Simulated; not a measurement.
# Y3Zr4: a trial structure relaxed

The task: take a trial cell of Y3Zr4 to zero force and stress.

Method: DFT PBE, scalar-relativistic, plane waves, PAW.

### 1 The system as given

It takes space group P-43m (No. 215, cubic). Conventional cell: a = 5.302 Å, b = 5.302 Å, c = 5.302 Å, α = 90.00°, β = 90.00°, γ = 90.00°. Around Y (site symmetry -42m) lie 4 Zr at 2.39 Å. Zr (site symmetry 3m) has 3 Y at 2.39 Å as nearest neighbours.

As a file:

```
CELL_PARAMETERS angstrom
5.30163 0.00000 0.00000
0.00000 5.30163 0.00000
0.00000 0.00000 5.30163
ATOMIC_POSITIONS crystal
Y 0.00000 0.00000 0.50000
Y 0.50000 0.00000 0.00000
Y 0.00000 0.50000 0.00000
Zr 0.72378 0.27622 0.27622
Zr 0.27622 0.72378 0.27622
Zr 0.27622 0.27622 0.72378
Zr 0.72378 0.72378 0.72378
```

The cell is invented: species swapped into a database cell of Si3As4 (P-43m, No. 215), with Y on the Si sites and Zr on the As sites. Lengths come from tabulated atomic sizes and are only a guess.

### 2 Probe: one point on a coarse mesh

input.yaml

```yaml
crystal:
  lattice:
    - [5.30163274, 0.0, 0.0]
    - [0.0, 5.30163274, 0.0]
    - [0.0, 0.0, 5.30163274]
  atoms:
    - { symbol: "Y", position: [0.0, 0.0, 0.5] }
    - { symbol: "Y", position: [0.5, 0.0, 0.0] }
    - { symbol: "Y", position: [0.0, 0.5, 0.0] }
    - { symbol: Zr, position: [0.72377767, 0.27622233, 0.27622233] }
    - { symbol: Zr, position: [0.27622233, 0.72377767, 0.27622233] }
    - { symbol: Zr, position: [0.27622233, 0.27622233, 0.72377767] }
    - { symbol: Zr, position: [0.72377767, 0.72377767, 0.72377767] }
basis:
  ecutwfc: 420
kpoints:
  mp_grid: { grid: [4, 4, 4] }
hamiltonian:
  xc: pbe
scf:
  occupations: { method: gaussian, width: 0.1 }
  lower_state_search: "off"
output:
  forces: true
  stress: true
  eigenvalues: true
```

The run is started by

```sh
dft run input.yaml --threads 1 --pin off --max-ram 2560MiB --backend cpu --events-out ev --progress --plain --runs-dir out
```

The log of the run, shortened:

```text
Warning: RAYON_NUM_THREADS=1 ignored (pool sized by the plan → 1); use --threads N
[...]
Pseudopotentials: kind: paw
Pseudopotential: Y, paw, valence charge 11, recommended cutoff 420 eV (normal), Y.paw
Pseudopotential: Zr, paw, valence charge 12, recommended cutoff 420 eV (normal), Zr.paw
Functional definition: PBE
[...]
Crystal: 7 atoms, lattice volume = 149.015 Å³
Basis set: ecut = 420 eV, 2945 PW (Γ), exchange–correlation on 72×72×72 points (8 copies of the dense FFT grid, shifted against one another)
Bands: 49, of which v1, the nominal top of the filled ones, is band 41 counted from 1 (40 counted from 0)
Symmetry: 24 space group operations
Space group: P-43m (ITA 215), of the structure as read, at distance tolerance 5.3e-5 Å
k-points: 10 of 64 (time reversal used)
[...]
SCF iter   1: F=—  HF=-28263.783409 eV  |F-HF|=—  |Δ(HF+E_count)|=         —  Δρ=1.11e-2  dr2=1.99e-1  ethr=1.77e-3  ⟨swp⟩=5.6  Hψ=1883  notcnv=0
[...]
SCF iter   7: F=-28263.739646 eV  HF=-28263.739646 eV  |F-HF|=1.65e-8  |Δ(HF+E_count)|=   1.05e-7  Δρ=5.20e-6  dr2=5.58e-8  ethr=1.23e-10  ⟨swp⟩=9.5  Hψ=2124  notcnv=0
[...]
SCF converged after 7 iterations
Free energy (F): -28263.739646 eV
[...]
E sigma→0 (E₀):  -28263.728391 eV
Entropy (-TS):   -0.022509 eV (-3.216 meV/atom)
Fermi energy:    15.024181 eV
[...]
--- Forces (eV/Å), atoms counted from 1 ---
  atom   1  Y      0.00000000     0.00000000    -0.00000000
  atom   2  Y      0.00000000     0.00000000     0.00000000
  atom   3  Y      0.00000000     0.00000000    -0.00000000
  atom   4  Zr    -2.32026324     2.32026324     2.32026324
  atom   5  Zr     2.32026324    -2.32026324     2.32026324
  atom   6  Zr     2.32026324     2.32026324    -2.32026324
  atom   7  Zr    -2.32026324    -2.32026324    -2.32026324
[...]
--- Stress (GPa, compression-positive) ---
       21.240228       0.000000      -0.000000
       -0.000000      21.240228       0.000000
       -0.000000       0.000000      21.240228
  P = ⅓ Tr σ = 21.2402 GPa (212.402 kbar)
--- Band table (eV; the first three rows and the last of 10) ---
[...]
```

Wall time 5 s (1 thread of Intel Xeon Platinum 8375C at 2.90GHz (Ice Lake), shared host); peak memory 0.43 GiB.

Read-out: pressure 21.2 GPa, largest force 4.02 eV/Å, gap on this mesh none (metal). A guess like this is first relaxed loosely on the coarse mesh.

### 3 Coarse relaxation

Changes to input.yaml since step 2:

```diff
@@ -26 +26,6 @@
   eigenvalues: true
+relax:
+  adjacent_minimum: "off"
+  f_tol: 0.04
+  max_steps: 70
+  cell: { stress_tol: 0.4 }
```

The run is started by

```sh
dft run input.yaml --threads 1 --pin off --max-ram 2560MiB --backend cpu --events-out ev --progress --plain --runs-dir out
```

The log of the run:

```text
Warning: RAYON_NUM_THREADS=1 ignored (pool sized by the plan → 1); use --threads N
Engine: dft, x86_64-unknown-linux-gnu
[... 4 set-up lines as earlier in the session ...]
  parameter kappa = 0.804
  parameter beta = 0.06672455060314922
  exchange = pbe_x(kappa = kappa, mu = beta*pi^2/3)
  correlation = pbe_c(beta = beta)
Crystal: 7 atoms, lattice volume = 149.015 Å³
Basis set: ecut = 420 eV, 2945 PW (Γ), exchange–correlation on 72×72×72 points (8 copies of the dense FFT grid, shifted against one another)
Bands: 49, of which v1, the nominal top of the filled ones, is band 41 counted from 1 (40 counted from 0)
[... 2 set-up lines as earlier in the session ...]
k-points: 10 of 64 (time reversal used)
Non-local potential: Y, projectors of the file, l = 0: 3, l = 1: 2, l = 2: 2, l = 3: 1
Non-local potential: Zr, projectors of the file, l = 0: 3, l = 1: 2, l = 2: 2, l = 3: 2
PAW form: soft (Blöchl's): semilocal exchange-correlation on the pseudo side does not see the compensation charge
PAW one-centre angular grid: Y, 590 points (default); XC on 64 Gauss nodes
PAW one-centre angular grid: Zr, 590 points (default); XC on 64 Gauss nodes
Initial density: superposition of atomic densities (neutral atoms: chi_scale 0, normalization atom), corrected by the library's trained network
Initial wavefunctions: pseudopotential atomic-orbital guess
Functional: x = pbe(κ = 0.804, μ = 0.2195149727645171), c = pbe(β = 0.06672455060314922)
SCF iter   1: F=—  HF=-28263.783409 eV  |F-HF|=—  |Δ(HF+E_count)|=         —  Δρ=1.11e-2  dr2=1.99e-1  ethr=1.77e-3  ⟨swp⟩=5.6  Hψ=1883  notcnv=0
preconditioner: auto → Kerker (q_TF=auto, 2.465 Å⁻¹)  [metal: Δε(μ)=0.098 eV  Ē_g=3.008 eV  σ=0.100 eV  W_gap=0.48  n_scr=32 (ndim 8)  ℏωp=15.2 eV  f_vac=0.000  D(μ)=4.33/eV (n_scr^D=26)]
SCF iter   2: F=—  HF=-28263.760778 eV  |F-HF|=—  |Δ(HF+E_count)|=   2.26e-2  Δρ=6.69e-3  dr2=8.25e-2  ethr=2.46e-4  ⟨swp⟩=1.1  Hψ=571  notcnv=0
SCF iter   3: F=—  HF=-28263.740000 eV  |F-HF|=—  |Δ(HF+E_count)|=   2.08e-2  Δρ=9.96e-4  dr2=2.00e-3  ethr=1.02e-4  ⟨swp⟩=2.1  Hψ=594  notcnv=0
SCF iter   4: F=—  HF=-28263.739560 eV  |F-HF|=—  |Δ(HF+E_count)|=   4.40e-4  Δρ=3.25e-4  dr2=2.29e-4  ethr=2.47e-6  ⟨swp⟩=2.0  Hψ=846  notcnv=0
SCF iter   5: F=—  HF=-28263.739549 eV  |F-HF|=—  |Δ(HF+E_count)|=   1.15e-5  Δρ=8.24e-5  dr2=9.72e-6  ethr=2.83e-7  ⟨swp⟩=2.0  Hψ=612  notcnv=0
SCF iter   6: F=—  HF=-28263.739646 eV  |F-HF|=—  |Δ(HF+E_count)|=   9.73e-5  Δρ=2.34e-5  dr2=9.72e-7  ethr=1.20e-8  ⟨swp⟩=2.6  Hψ=771  notcnv=0  defer=1
SCF iter   7: F=-28263.739646 eV  HF=-28263.739646 eV  |F-HF|=1.65e-8  |Δ(HF+E_count)|=   1.05e-7  Δρ=5.20e-6  dr2=5.58e-8  ethr=1.23e-10  ⟨swp⟩=9.5  Hψ=2124  notcnv=0
SCF 1 converged in 7 iterations: F = -28263.739646 eV  dr2 = 5.58e-8
relax step   1: F+E_penalty+E_count = -28263.73964610 eV  Δ(F+E_penalty+E_count) = +0.000e0 eV  max|allowed force component| = 2.320e0 eV/Å  Δτ_max = 0.0000 Å  P = +21.240 GPa  Ω = 149.015 Å³  (7 SCF iters, dr2 threshold 1.00e-7 eV, accepted)
Crystal: 7 atoms, lattice volume = 159.857 Å³
Basis set: ecut = 420 eV, 3119 PW (Γ), exchange–correlation on 72×72×72 points (8 copies of the dense FFT grid, shifted against one another)
Initial density: handed on by an earlier stage of this run
Initial wavefunctions: those handed on with the density
SCF iter   1: F=—  HF=-28268.677859 eV  |F-HF|=—  |Δ(HF+E_count)|=         —  Δρ=2.93e-2  dr2=4.91e0  ethr=3.10e-3  ⟨swp⟩=7.2  Hψ=1886  notcnv=0
preconditioner: auto → Kerker (q_TF=auto, 2.436 Å⁻¹)  [metal: Δε(μ)=0.009 eV  Ē_g=2.657 eV  σ=0.100 eV  W_gap=0.05  n_scr=32 (ndim 8)  ℏωp=14.7 eV  f_vac=0.000  D(μ)=11.08/eV (n_scr^D=122)]
SCF iter   2: F=—  HF=-28268.044975 eV  |F-HF|=—  |Δ(HF+E_count)|=   6.33e-1  Δρ=1.52e-2  dr2=1.27e0  ethr=3.10e-3  ⟨swp⟩=2.0  Hψ=710  notcnv=0  defer=14
SCF iter   3: F=—  HF=-28267.814575 eV  |F-HF|=—  |Δ(HF+E_count)|=   2.30e-1  Δρ=2.30e-3  dr2=1.36e-2  ethr=1.56e-3  ⟨swp⟩=2.0  Hψ=662  notcnv=0  defer=15
SCF iter   4: F=—  HF=-28267.811105 eV  |F-HF|=—  |Δ(HF+E_count)|=   3.47e-3  Δρ=4.73e-4  dr2=5.66e-4  ethr=1.68e-5  ⟨swp⟩=2.0  Hψ=640  notcnv=0  defer=15
SCF iter   5: F=—  HF=-28267.811089 eV  |F-HF|=—  |Δ(HF+E_count)|=   1.61e-5  Δρ=9.71e-5  dr2=2.84e-5  ethr=6.98e-7  ⟨swp⟩=2.0  Hψ=615  notcnv=0  defer=15
SCF iter   6: F=—  HF=-28267.811087 eV  |F-HF|=—  |Δ(HF+E_count)|=   1.21e-6  Δρ=2.49e-5  dr2=1.39e-6  ethr=3.51e-8  ⟨swp⟩=2.0  Hψ=715  notcnv=0  defer=15
SCF iter   7: F=-28267.811087 eV  HF=-28267.811087 eV  |F-HF|=1.65e-8  |Δ(HF+E_count)|=   1.43e-7  Δρ=5.29e-6  dr2=6.52e-8  ethr=8.64e-10  ⟨swp⟩=9.6  Hψ=1883  notcnv=0
SCF 2 converged in 7 iterations: F = -28267.811087 eV  dr2 = 6.52e-8
relax step   2: F+E_penalty+E_count = -28267.81108714 eV  Δ(F+E_penalty+E_count) = -4.071e0 eV  max|allowed force component| = 2.207e0 eV/Å  Δτ_max = 0.1947 Å  P = +13.784 GPa  Ω = 159.857 Å³  energy of the carried Pulay correction = -1.863e-3 eV  (7 SCF iters, dr2 threshold 7.00e-7 eV, accepted)
Crystal: 7 atoms, lattice volume = 167.472 Å³
Basis set: ecut = 420 eV, 3239 PW (Γ), exchange–correlation on 72×72×72 points (8 copies of the dense FFT grid, shifted against one another)
SCF iter   1: F=—  HF=-28272.399047 eV  |F-HF|=—  |Δ(HF+E_count)|=         —  Δρ=3.41e-2  dr2=7.90e0  ethr=3.10e-3  ⟨swp⟩=7.0  Hψ=1997  notcnv=0
preconditioner: auto → Kerker (q_TF=auto, 2.417 Å⁻¹)  [metal: Δε(μ)=0.035 eV  Ē_g=2.630 eV  σ=0.100 eV  W_gap=0.20  n_scr=32 (ndim 8)  ℏωp=14.3 eV  f_vac=0.000  D(μ)=5.19/eV (n_scr^D=32)]
SCF iter   2: F=—  HF=-28271.455766 eV  |F-HF|=—  |Δ(HF+E_count)|=   9.43e-1  Δρ=1.56e-2  dr2=1.67e0  ethr=3.10e-3  ⟨swp⟩=2.1  Hψ=750  notcnv=0  defer=15
SCF iter   3: F=—  HF=-28271.216039 eV  |F-HF|=—  |Δ(HF+E_count)|=   2.40e-1  Δρ=2.33e-3  dr2=1.14e-2  ethr=2.06e-3  ⟨swp⟩=2.1  Hψ=666  notcnv=0  defer=15
SCF iter   4: F=—  HF=-28271.213668 eV  |F-HF|=—  |Δ(HF+E_count)|=   2.37e-3  Δρ=7.07e-4  dr2=3.93e-3  ethr=1.41e-5  ⟨swp⟩=3.0  Hψ=966  notcnv=0  defer=15
SCF iter   5: F=—  HF=-28271.213161 eV  |F-HF|=—  |Δ(HF+E_count)|=   5.07e-4  Δρ=1.79e-4  dr2=1.05e-4  ethr=4.85e-6  ⟨swp⟩=2.0  Hψ=600  notcnv=0  defer=15
SCF iter   6: F=—  HF=-28271.213007 eV  |F-HF|=—  |Δ(HF+E_count)|=   1.54e-4  Δρ=4.54e-5  dr2=7.75e-6  ethr=1.29e-7  ⟨swp⟩=2.0  Hψ=603  notcnv=0  defer=15
SCF iter   7: F=-28271.213005 eV  HF=-28271.213006 eV  |F-HF|=2.85e-7  |Δ(HF+E_count)|=   1.44e-6  Δρ=1.28e-5  dr2=6.64e-7  ethr=8.64e-10  ⟨swp⟩=10.4  Hψ=2044  notcnv=0
SCF 3 converged in 7 iterations: F = -28271.213005 eV  dr2 = 6.64e-7
relax step   3: F+E_penalty+E_count = -28271.21300526 eV  Δ(F+E_penalty+E_count) = -3.402e0 eV  max|allowed force component| = 1.403e0 eV/Å  Δτ_max = 0.1950 Å  P = +13.138 GPa  Ω = 167.472 Å³  energy of the carried Pulay correction = -3.096e-3 eV  (7 SCF iters, dr2 threshold 7.00e-7 eV, accepted)
[... 13 lines left out ...]
relax step   4: F+E_penalty+E_count = -28273.08993415 eV  Δ(F+E_penalty+E_count) = -1.877e0 eV  max|allowed force component| = 1.057e0 eV/Å  Δτ_max = 0.1959 Å  P = +9.179 GPa  Ω = 189.628 Å³  energy of the carried Pulay correction = -6.370e-3 eV  (8 SCF iters, dr2 threshold 7.00e-7 eV, accepted)
[... 12 lines left out ...]
relax step   5: F+E_penalty+E_count = -28273.89757161 eV  Δ(F+E_penalty+E_count) = -8.076e-1 eV  max|allowed force component| = 4.216e-1 eV/Å  Δτ_max = 0.0549 Å  P = +0.191 GPa  Ω = 216.750 Å³  energy of the carried Pulay correction = -9.847e-3 eV  (8 SCF iters, dr2 threshold 7.00e-7 eV, accepted)
[... 11 lines left out ...]
relax step   6: F+E_penalty+E_count = -28273.96151297 eV  Δ(F+E_penalty+E_count) = -6.394e-2 eV  max|allowed force component| = 7.648e-2 eV/Å  Δτ_max = 0.0315 Å  P = +0.030 GPa  Ω = 220.810 Å³  energy of the carried Pulay correction = -1.033e-2 eV  (6 SCF iters, dr2 threshold 7.00e-7 eV, accepted)
[... 10 lines left out ...]
relax step   7: F+E_penalty+E_count = -28273.96361459 eV  Δ(F+E_penalty+E_count) = -2.102e-3 eV  max|allowed force component| = 5.666e-3 eV/Å  Δτ_max = 0.0066 Å  P = -0.003 GPa  Ω = 221.744 Å³  energy of the carried Pulay correction = -1.043e-2 eV  (6 SCF iters, dr2 threshold 3.66e-7 eV, accepted)
Basis set: ecut = 420 eV, 4385 PW (Γ), exchange–correlation on 90×90×90 points (8 copies of the dense FFT grid, shifted against one another)
Initial wavefunctions: pseudopotential atomic-orbital guess (no wavefunctions were taken with the density)
iter 1 solved again at ethr=1.65e-6 eV; its pass at ethr=3.10e-3 eV (dr2=1.33e-3 eV) is discarded
SCF iter   1: F=—  HF=-28273.987845 eV  |F-HF|=—  |Δ(HF+E_count)|=         —  Δρ=4.25e-4  dr2=5.62e-5  ethr=1.65e-6  ⟨swp⟩=2.8  Hψ=3119  notcnv=0
preconditioner: auto → Kerker (q_TF=auto, 2.307 Å⁻¹)  [metal: Δε(μ)=0.014 eV  Ē_g=2.068 eV  σ=0.100 eV  W_gap=0.08  n_scr=32 (ndim 8)  ℏωp=12.5 eV  f_vac=0.000  D(μ)=8.94/eV (n_scr^D=80)]
SCF iter   2: F=—  HF=-28273.987965 eV  |F-HF|=—  |Δ(HF+E_count)|=   1.20e-4  Δρ=2.23e-4  dr2=1.44e-5  ethr=6.94e-8  ⟨swp⟩=2.6  Hψ=910  notcnv=0
SCF iter   3: F=—  HF=-28273.988001 eV  |F-HF|=—  |Δ(HF+E_count)|=   3.56e-5  Δρ=1.43e-5  dr2=2.25e-7  ethr=1.78e-8  ⟨swp⟩=2.0  Hψ=899  notcnv=0
SCF iter   4: F=—  HF=-28273.987874 eV  |F-HF|=—  |Δ(HF+E_count)|=   1.26e-4  Δρ=2.58e-6  dr2=1.50e-8  ethr=2.78e-10  ⟨swp⟩=2.3  Hψ=760  notcnv=0
iter 5 did not close the SCF: its close was put off for the readings that it lacked (scf_convergence_deferred on its scf_iter line)
SCF iter   5: F=-28273.987874 eV  HF=-28273.987874 eV  |F-HF|=3.06e-10  |Δ(HF+E_count)|=   1.06e-9  Δρ=5.16e-7  dr2=8.57e-10  ethr=1.85e-11  ⟨swp⟩=2.5  Hψ=796  notcnv=0
SCF iter   6: F=-28273.987874 eV  HF=-28273.987874 eV  |F-HF|=2.18e-11  |Δ(HF+E_count)|=  1.02e-10  Δρ=1.31e-7  dr2=7.72e-11  ethr=1.06e-12  ⟨swp⟩=2.8  Hψ=1565  notcnv=0
SCF 8 converged in 6 iterations: F = -28273.987874 eV  dr2 = 7.72e-11
relax step   8: F+E_penalty+E_count = -28273.98787420 eV  Δ(F+E_penalty+E_count) = -2.426e-2 eV  max|allowed force component| = 8.280e-3 eV/Å  Δτ_max = 0.0000 Å  P = +0.157 GPa  Ω = 221.744 Å³  stress off target by 1.57e-1 GPa  SCF on the basis re-selected at this cell (its energy is not comparable with the rows above)  (6 SCF iters)
basis re-selected at this cell: Δ(F+E_penalty+E_count) = -2.426e-2 eV, ΔP = +0.161 GPa vs the last step (what re-selecting the basis moved, of the pressure what is left beyond the Pulay correction that the steps carried, after the strain that the cell walked since its last selection, with what the two solves' SCF thresholds leave and, on support functions, any second-order correction that the steps lacked; it is no measure of the basis error at this ecutwfc). The dense FFT grid was sized anew with the basis: this SCF ran on 45×45×45 points, the steps before it on 36×36×36, so part of this shift can come from that change (see relax.cell in the input reference). This SCF's stress stands 1.57e-1 GPa from its target on what of the cell is left free (relax.cell.stress_tol is 4.00e-1 GPa) and its largest allowed force component is 8.28e-3 eV/Å (relax.f_tol is 4.00e-2 eV/Å): within both
SCF converged after 6 iterations
Free energy (F): -28273.987874 eV
Harris-Foulkes:  -28273.987874 eV  (|F-HF|=2.18e-11)
Internal energy: -28273.943195 eV  (E = F + TS)
E sigma→0 (E₀):  -28273.965535 eV
Entropy (-TS):   -0.044679 eV (-6.383 meV/atom)
Fermi energy:    9.415186 eV
--- Per-component energies (eV) ---
  E_band       = -957.558090
  E_kinetic    = 2250.070104
  E_local      = -5768.384734  (includes V_loc(G=0)·N_el)
  E_nonlocal   = 483.634507
  E_hartree    = 1958.887739
  E_xc         = -1161.527792
  E_vxc        = -1354.519375  (∫ρ·V_xc dr)
  E_paw        = -20295.981222  (= ΣΔE_a)
  E_vpaw       = -486.133901  (= ΣTr[D̂ρ^β])
  E_aug_tail   = 0.000114  (compensation charges beyond the density's cutoff)
  E_ewald      = -5740.641910
  E_smearing   = -0.044679  (= −TS)
  E_closure    = -0.000000  (closes the sum)
  Σ components = -28273.987874   (vs F -28273.987874, Δ=0.00e0)
--- Forces (eV/Å), atoms counted from 1 ---
  atom   1  Y     -0.00000000    -0.00000000    -0.00000000
  atom   2  Y     -0.00000000     0.00000000    -0.00000000
  atom   3  Y     -0.00000000    -0.00000000    -0.00000000
  atom   4  Zr    -0.00828003     0.00828003     0.00828003
  atom   5  Zr     0.00828003    -0.00828003     0.00828003
  atom   6  Zr     0.00828003     0.00828003    -0.00828003
  atom   7  Zr    -0.00828003    -0.00828003    -0.00828003
  max |Σ_I F_I| component: 1.73e-18 eV/Å
--- Stress (GPa, compression-positive) ---
        0.157229      -0.000000       0.000000
       -0.000000       0.157229       0.000000
        0.000000       0.000000       0.157229
  P = ⅓ Tr σ = 0.1572 GPa (1.572 kbar)
--- Band table (eV; the first three rows and the last of 10) ---
  k-point 0: bands = ["-39.0472", "-38.8086", "-38.8086", "-38.8086", "-33.4411", "-33.4373", "-33.4373", "-17.9332", "-17.3652", "-17.3652", "-17.3652", "-17.1946", "-17.1946", "-16.7523", "-16.7523", "-16.7523", "-16.5523", "-16.5523", "-16.5523", "-13.4672", "-13.4672", "-13.4672", "-13.4164", "-13.4164", "-13.4164", "-13.4131", "-13.4131", "-13.4131", "5.0689", "7.3874", "7.8900", "7.8900", "7.8900", "7.9892", "7.9892", "8.8592", "8.8592", "8.8592", "8.9646", "8.9646", "9.1879", "9.5099", "9.5099", "9.5099", "11.4432", "11.4432", "11.4432", "11.7986", "11.7986"]
  k-point 1: bands = ["-39.0468", "-38.8091", "-38.8086", "-38.8086", "-33.4406", "-33.4378", "-33.4373", "-17.9388", "-17.3737", "-17.3737", "-17.3682", "-17.2080", "-17.1913", "-16.7450", "-16.7450", "-16.7362", "-16.5483", "-16.5483", "-16.5419", "-13.4644", "-13.4644", "-13.4637", "-13.4272", "-13.4187", "-13.4187", "-13.4170", "-13.4170", "-13.4165", "5.4143", "7.3385", "7.5876", "7.8744", "7.9381", "7.9381", "8.2025", "8.6852", "8.7898", "9.0360", "9.0360", "9.0993", "9.2534", "9.5933", "9.5933", "10.1244", "10.6218", "10.9023", "10.9023", "11.2178", "11.5593"]
  k-point 2: bands = ["-39.0463", "-38.8096", "-38.8086", "-38.8086", "-33.4397", "-33.4386", "-33.4373", "-17.9444", "-17.3821", "-17.3821", "-17.3710", "-17.2205", "-17.1882", "-16.7381", "-16.7381", "-16.7209", "-16.5440", "-16.5440", "-16.5316", "-13.4610", "-13.4610", "-13.4556", "-13.4427", "-13.4231", "-13.4231", "-13.4199", "-13.4193", "-13.4193", "6.2163", "6.5307", "7.4518", "7.6913", "7.9882", "7.9882", "8.4884", "8.7542", "9.0145", "9.1077", "9.2822", "9.2822", "9.5474", "9.6462", "9.7877", "9.7877", "10.2595", "10.2595", "10.4522", "11.1110", "11.1892"]
  k-point 9: bands = ["-39.0452", "-38.8093", "-38.8093", "-38.8093", "-33.4385", "-33.4385", "-33.4385", "-17.9439", "-17.3712", "-17.3712", "-17.3712", "-17.1837", "-17.1837", "-16.7392", "-16.7392", "-16.7392", "-16.5629", "-16.5629", "-16.5629", "-13.5006", "-13.4372", "-13.4372", "-13.4372", "-13.4342", "-13.4342", "-13.4042", "-13.4042", "-13.4042", "7.2023", "7.4457", "7.4457", "7.4457", "7.9570", "8.4864", "8.4864", "8.4864", "8.9060", "8.9060", "8.9060", "8.9391", "8.9391", "9.4056", "9.4056", "9.4056", "9.9616", "9.9616", "9.9616", "10.2880", "11.6179"]
--- Relaxed structure (7 steps of the walk, 7 accepted, 1 SCFs on fresh bases) ---
  F+E_penalty+E_count = -28273.98787420 eV   max|allowed force component| = 8.280e-3 eV/Å   (the final SCF, on the basis selected at the relaxed cell)
  cell:  # Å, volume = 221.7435 Å³
    - [6.052716324342543, -7.462978534500537e-34, -3.7234643908465665e-33]
    - [-3.1296361596292583e-34, 6.052716324342543, 5.537050273134193e-34]
    - [-4.493836376663837e-33, 1.0672863377543063e-33, 6.052716324342543]
  atoms:
    - { symbol: Y, position: [1.308822063730357e-18, 1.7762585150626278e-18, 0.5] }
    - { symbol: Y, position: [0.5, 1.7762585150626274e-18, -3.8563507234912323e-19] }
    - { symbol: Y, position: [1.308822063730357e-18, 0.5, -3.856350723491232e-19] }
    - { symbol: Zr, position: [0.6618335655222903, 0.3381664344777098, 0.3381664344777098] }
    - { symbol: Zr, position: [0.3381664344777098, 0.6618335655222903, 0.3381664344777098] }
    - { symbol: Zr, position: [0.3381664344777098, 0.3381664344777098, 0.6618335655222903] }
    - { symbol: Zr, position: [0.6618335655222903, 0.6618335655222903, 0.6618335655222903] }
```

Run time: 44 s. Hardware: 1 thread of Intel Xeon Platinum 8375C at 2.90GHz (Ice Lake), shared host; peak memory 0.52 GiB.

The steps of the relaxation:

| step | E - E(step 1) (eV/cell) | largest force component (eV/Å) | pressure (GPa) | volume (Å³) |
| --- | --- | --- | --- | --- |
| 1 | 0.0000 | 2.3203 | 21.24 | 149.01 |
| 2 | -4.0714 | 2.2066 | 13.78 | 159.86 |
| 3 | -7.4734 | 1.4032 | 13.14 | 167.47 |
| 4 | -9.3503 | 1.0573 | 9.18 | 189.63 |
| 5 | -10.1579 | 0.4216 | 0.19 | 216.75 |
| 6 | -10.2219 | 0.0765 | 0.03 | 220.81 |
| 7 | -10.2240 | 0.0057 | 0.00 | 221.74 |
| 8 | -10.2482 | 0.0083 | 0.16 | 221.74 |

Step 1 is the start. Step 8 repeats the geometry before it on a plane-wave basis chosen anew for that cell, so its energy need not be comparable with the rows above.

|  | before | after | change |
| --- | --- | --- | --- |
| a (Å) | 5.302 | 6.053 | +14.2 % |
| b (Å) | 5.302 | 6.053 | +14.2 % |
| c (Å) | 5.302 | 6.053 | +14.2 % |
| volume (Å³/atom) | 21.29 | 31.68 | +48.8 % |
| shortest distance (Å) | 2.387 | 2.771 | +16.1 % |
| space group (0.01 Å) | P-43m | P-43m | same |

Forces and stress were held to the start's 24 operations: a distortion of lower symmetry was not tested.

[end of part 1 of 2]
